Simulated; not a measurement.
**Rf³⁺ in [Rn] 5f14 7s1: an all-electron calculation**

Aim: the levels, the sizes of the orbitals and the parts of the energy of the rutherfordium ion Rf3+.

Method: Dirac Kohn-Sham, BLYP, spin-unpolarised, spherical densities, finite nucleus. Code: a radial shooting solver on a logarithmic mesh, Libxc functionals.

### Step 1. Starting point

| Property | Result |
| --- | --- |
| element | rutherfordium (Z = 104) |
| charge | +3 |
| electrons | 101 |
| configuration | [Rn] 5f14 7s1 |
| nuclear rms radius | 5.9532 fm |

The outer shells:

Rf³⁺
```
[Rn] core
5f [↑↓][↑↓][↑↓][↑↓][↑↓][↑↓][↑↓]
7s [↑ ]
```

In the logs a row gives level, spin channel, occupation and eigenvalue; Etot, Ekin, Encl (electron-nucleus), Eh (Hartree) and Exc are energies, all in hartree; err is the last residual, it the number of iterations.

### Step 2. Self-consistent calculation

Settings of this run:

```text
Z 104
configuration [Rn] 5f14 7s1 6d0 7p0 6f0
relativity Dirac
functional b88,lyp
spin unpolarised
j_filling energy
nucleus finite rms 5.9532 fm
c 137.035999084
```

Log:

```text
1s1/2   1   2.0000       -5775.55390491
2s1/2   1   2.0000       -1133.93259073
2p1/2   1   2.0000       -1100.56105300
2p3/2   1   4.0000        -836.21673073
3s1/2   1   2.0000        -297.76523274
3p1/2   1   2.0000        -281.91970701
3p3/2   1   4.0000        -219.10039638
3d3/2   1   4.0000        -194.22261986
3d5/2   1   6.0000        -182.55265448
4s1/2   1   2.0000         -81.85552283
4p1/2   1   2.0000         -74.33396001
4p3/2   1   4.0000         -56.98392717
4d3/2   1   4.0000         -45.16898329
4d5/2   1   6.0000         -42.16718517
4f5/2   1   6.0000         -26.60023011
4f7/2   1   8.0000         -25.74729637
5s1/2   1   2.0000         -20.15726635
5p1/2   1   2.0000         -16.95790580
5p3/2   1   4.0000         -12.30367273
5d3/2   1   4.0000          -7.63167106
5d5/2   1   6.0000          -6.95224732
5f5/2   1   6.0000          -1.72291599
5f7/2   1   8.0000          -1.61251564
6s1/2   1   2.0000          -3.84845977
6p1/2   1   2.0000          -2.84722939
6p3/2   1   4.0000          -2.07861002
7s1/2   1   1.0000          -1.03198582
6d3/2   1   0.0000          -1.01795864
6d5/2   1   0.0000          -0.96353783
7p1/2   1   0.0000          -0.80607237
7p3/2   1   0.0000          -0.68710834
6f5/2   1   0.0000          -0.37849808
6f7/2   1   0.0000          -0.37601470
Etot -38712.93429365863
Ekin 51357.417198584306
Encl -103508.46264623007
Eh 14044.551066585402
Exc -606.4399125982748
err 7.33064724777387e-09
it 15
```

### Step 3. Shells

From the orbitals of this run (lengths in bohr):

```
level  occupation  energy (eV)      <r>  outermost maximum (interpolated)  90 % within  nodes
1s1/2           2      -157161  0.01125                           0.00636       0.0212      0
2s1/2           2       -30856  0.04625                            0.0398       0.0741      1
2p1/2           2       -29948  0.03662                            0.0271       0.0632      0
2p3/2           4       -22755  0.04863                            0.0378       0.0792      0
3s1/2           2      -8102.6   0.1214                             0.113        0.180      2
3p1/2           2      -7671.4   0.1130                             0.104        0.172      1
3p3/2           4      -5962.0   0.1344                             0.125        0.202      1
3d3/2           4      -5285.1   0.1150                            0.0949        0.179      0
3d5/2           6      -4967.5   0.1211                             0.100        0.187      0
4s1/2           2      -2227.4   0.2613                             0.251        0.374      3
4p1/2           2      -2022.7   0.2575                             0.246        0.374      2
4p3/2           4      -1550.6   0.2977                             0.285        0.429      2
4d3/2           4      -1229.1   0.2904                             0.271        0.429      1
4d5/2           6      -1147.4   0.3016                             0.281        0.444      1
4f5/2           6      -723.83   0.2826                             0.233        0.433      0
4f7/2           8      -700.62   0.2879                             0.237        0.440      0
5s1/2           2      -548.51   0.5259                             0.506        0.741      4
5p1/2           2      -461.45   0.5389                             0.514        0.765      3
5p3/2           4      -334.80   0.6223                             0.590        0.884      3
5d3/2           4      -207.67   0.6731                             0.620        0.976      2
5d5/2           6      -189.18   0.7008                             0.643         1.02      2
6s1/2           2      -104.72    1.142                              1.05         1.62      5
6p1/2           2      -77.477    1.252                              1.12         1.80      4
6p3/2           4      -56.562    1.507                              1.34         2.17      4
5f5/2           6      -46.883   0.9230                             0.735         1.44      1
5f7/2           8      -43.879   0.9510                             0.751         1.49      1
7s1/2           1      -28.082    2.713                              2.48         3.84      6
6d3/2           0      -27.700    2.077                              1.73         3.10      3
6d5/2           0      -26.219    2.183                              1.83         3.25      3
7p1/2           0      -21.934    3.120                              2.84         4.43      5
7p3/2           0      -18.697    3.589                              3.33         5.06      5
```

Radial density 4πr²ρ:

```
r (bohr)  4πr²ρ (e/bohr)
0.000483           19.28
0.000768           34.10
 0.00122           57.60
 0.00196           92.06
 0.00312           133.0
 0.00496           167.3
 0.00788           173.9
  0.0125           154.2
  0.0201           162.4
  0.0320           205.4
  0.0508           180.0
  0.0808           191.6
   0.129           176.9
   0.204           148.5
   0.328           106.9
   0.521           58.95
   0.829           38.98
    1.32           14.63
    2.10           2.739
    3.36          0.3561
```

Radial Coulomb (F) and exchange (G) integrals, eV:

```
integral        shells   value
      F0  7s1/2, 7s1/2   9.021
      F0  7s1/2, 5f7/2  11.356
      G3  7s1/2, 5f7/2   0.657
      F0  7s1/2, 5f5/2  11.387
      G3  7s1/2, 5f5/2   0.625
      F0  7s1/2, 6p3/2  10.739
      G1  7s1/2, 6p3/2   1.639
      F0  7s1/2, 6d3/2   9.987
      G2  7s1/2, 6d3/2   3.628
      F0  5f7/2, 5f7/2  26.017
```

X-ray form factor f at sin θ/λ (1/Å): 0.05: 100.07, 0.15: 93.71, 0.25: 84.54, 0.4: 70.95, 0.6: 57.13, 1: 41.01, 1.5: 29.72.

### Step 4. Results

| quantity | value |
| --- | --- |
| total energy | -38712.9343 hartree |
| exchange-correlation share of it | 1.57 % |
| −T/E | 1.3266 |
| highest occupied level | 7s1/2, -28.082 eV |
| most extended occupied level | 7s1/2, <r> = 2.71 bohr |
| radius at density 0.001 e/bohr³ | 3.81 bohr |
| maxima of the radial density | 5 |
| ionisation energy, NIST | 31.87 (theory) eV |

7 principal shells are occupied and 5 maxima appear in the radial density; where shells overlap, one shows as a shoulder or not at all. −T/E is 1.327: with relativity the kinetic term as defined here no longer equals −E. The top level binds by 28.082 eV, 88 % of the NIST ionisation energy of 31.87 eV; the potential of a semilocal functional falls off too fast, so its top eigenvalue is too shallow. Spin polarisation and multiplet splitting are left out.

The run behind this took 0.26 s on one thread (processor not recorded).
